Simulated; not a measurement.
**V3Au (Pm-3m): fixed-spin-moment curve, by script**

The task is a fixed-spin-moment curve, for V3Au (Pm-3m).

Computed with an electronic-structure code, driven from Python. Level of theory: DFT r2SCAN, plane waves, PAW.

### Step 1. The system

It takes space group Pm-3m (No. 221, cubic). The conventional cell has a = 3.964 Å, b = 3.964 Å, c = 3.964 Å, α = 90.00°, β = 90.00°, γ = 90.00°. V (site symmetry 4/mmm) has 8 V at 2.80 Å and 4 Au at 2.80 Å as nearest neighbours. Au (site symmetry m-3m) has 12 V at 2.80 Å as nearest neighbours.

The script reads v3au.extxyz:

```xyz
4
Lattice="3.964 0.0 0.0 0.0 3.964 0.0 0.0 0.0 3.964" Properties=species:S:1:pos:R:3 pbc="T T T"
V     0.00000000    1.98200000    1.98200000
V     1.98200000    0.00000000    1.98200000
V     1.98200000    1.98200000    0.00000000
Au    0.00000000    0.00000000    0.00000000
```

### Step 2. The code

fsm_v3au.py reads:

```python
'''Energy of V3Au against a locked total moment.'''

import dft as az


def main() -> None:
    cell = az.Crystal.from_extxyz('v3au.extxyz')

    job = (
        cell.calculation()
        .eigensolver('davidson', full_accuracy=True)
        .basis(550, xc_grid=1)
        .kpoints(6, 6, 6, center='gamma')
        .functional('r2scan')
        .occupations('Marzari-Vanderbilt', width=0.3)
        .scf(tolerance=1e-09, max_iterations=60, algorithm='density_mixing')
    )
    # a hard lock holds the total moment, with one Fermi level a spin
    rows = []
    for total in [0.0, 1.3, 2.7, 4.0, 5.4]:
        rep = job.spin('collinear', total=total, lock='hard').run(threads=1).report
        up, down = rep['spin_fermi_energies_ev']
        rows.append((total, rep['free_energy_ev'], up - down, rep['absolute_magnetization_mub']))
    reference = rows[0][1]
    rows = [(m, 1000 * (e - reference), split, size) for m, e, split, size in rows]
    print('     total muB    F - F(0) meV  EF up - down eV    absolute muB')
    for row in rows:
        print(f'{str(row[0]):>14s}  {row[1]:14.2f}  {row[2]:15.4f}  {row[3]:14.3f}')
    best = min(rows, key=lambda row: row[1])
    print(f'lowest at {best[0]} muB per cell, {best[1]:.1f} meV against the first point')


if __name__ == '__main__':
    main()
```

### Step 3. The run

Run with:

```console
python fsm_v3au.py
```

Standard output:

```text
RunWarning: this spin-polarised run has no starting moment large enough to seed its density, and nothing else in its deck makes the two spin channels differ, so an SCF from that start keeps the magnetisation at zero until it first converges, unless a state [...]
DeckWarning: This run holds its total moment fixed (magnetization.spin_locking.lock_magnetization: hard) and mixes its density by anderson or broyden (scf.mixing.algorithm, typed or taken by auto). Slabs with a fixed moment have converged under broyden above [...]
     total muB    F - F(0) meV  EF up - down eV    absolute muB
           0.0            0.00           0.0000           0.000
           1.3          -52.44          -0.1388           1.426
           2.7         -160.97          -0.1504           2.868
           4.0         -213.93           0.0209           4.170
           5.4         -118.82           0.2335           5.577
lowest at 4.0 muB per cell, -213.9 meV against the first point
```

(Warnings from the package without file and line, shortened.)

Run time: 2.6 min. Hardware: 1 thread of Intel Xeon Platinum 8488C (Sapphire Rapids), shared host; peak memory 0.5 GiB.

### Step 4. The runs side by side

The 5 runs, in the order started:

```
run  total moment held (μB)  energy from run 4 (meV/atom)  moment (μB/cell)  SCF cycles  CPU time (s)
  1                     0.0                         53.48              0.00          12            14
  2                     1.3                         40.37              1.30          18            35
  3                     2.7                         13.24              2.70          19            35
  4                     4.0                          0.00              4.00          20            35
  5                     5.4                         23.78              5.40          19            34
```

Energies are free energies F = E - TS of the smeared occupations. 

### Step 5. Outcome

| quantity | value |
| --- | --- |
| runs compared | 5 |
| range of energy | 53.48 meV/atom |
| lowest point, total moment held (μB) | 4.0 |

In words: The lowest point lies at 4 μB a cell, 213.9 meV below the point at 0 μB; at 5.4 μB the energy is 95 meV above the lowest. What to keep in mind:
- The mesh is modest for a metal, so energies can be off by several to tens of meV an atom and pressures by half a GPa or more; differences at equal mesh fare better.
- xc_grid=1 is under the default for a meta-GGA and makes forces and stresses depend on the grid.
- Spin-orbit coupling, which matters for elements this heavy, is left out.
- r2SCAN tends to overestimate the moments of itinerant magnets.
- Only points where the Fermi levels of the two spins meet (minima, maxima and zero moment) are free solutions; a shallow minimum can lie between the points.
